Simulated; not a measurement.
TiNbC2: the effect of functional

TiNbC2:

```
Nb Ti C
1.0
     1.56522    0.90368    5.09669
    -1.56522    0.90368    5.09669
     0.00000   -1.80736    5.09669
Nb Ti C
1 1 2
Direct
  0.00000 0.00000 0.00000
  0.50000 0.50000 0.50000
  0.24757 0.24757 0.24757
  0.75243 0.75243 0.75243
```

The cell comes from a database or a generator and needn't be the stable form of this composition.

Alike in all runs:

| Property | Result |
| --- | --- |
| Program | unnamed code |
| Task | band structure |
| Potentials or basis | all-electron LAPW, scalar-relativistic |
| Basis error allowed | 0.002 eV/atom |
| k mesh | 10 × 10 × 10 |
| Occupations | fermi-dirac, width 0.05 eV |
| Spin | no spin polarisation |

```csv
functional,cutoff,pressure (GPa),largest force (eV/Å)
PBEsol,281 eV (chosen from the basis error),-9.1,0.21
LDA,281 eV (chosen from the basis error),-14.3,0.22
r2SCAN,282 eV (chosen from the basis error),?,?
```

Task: What does the run with functional r2SCAN give?

Result: Pressure -3.0 GPa; largest force 0.22 eV/Å.

Wall-clock times with 4 atoms in the input: LDA band structure, 30 s; PBEsol band structure, 30 s; r2SCAN band structure, 36 s. They ran on 2 threads of Arm Neoverse V1. This isn't a like-for-like benchmark. The hosts were shared, and the program was a development build.
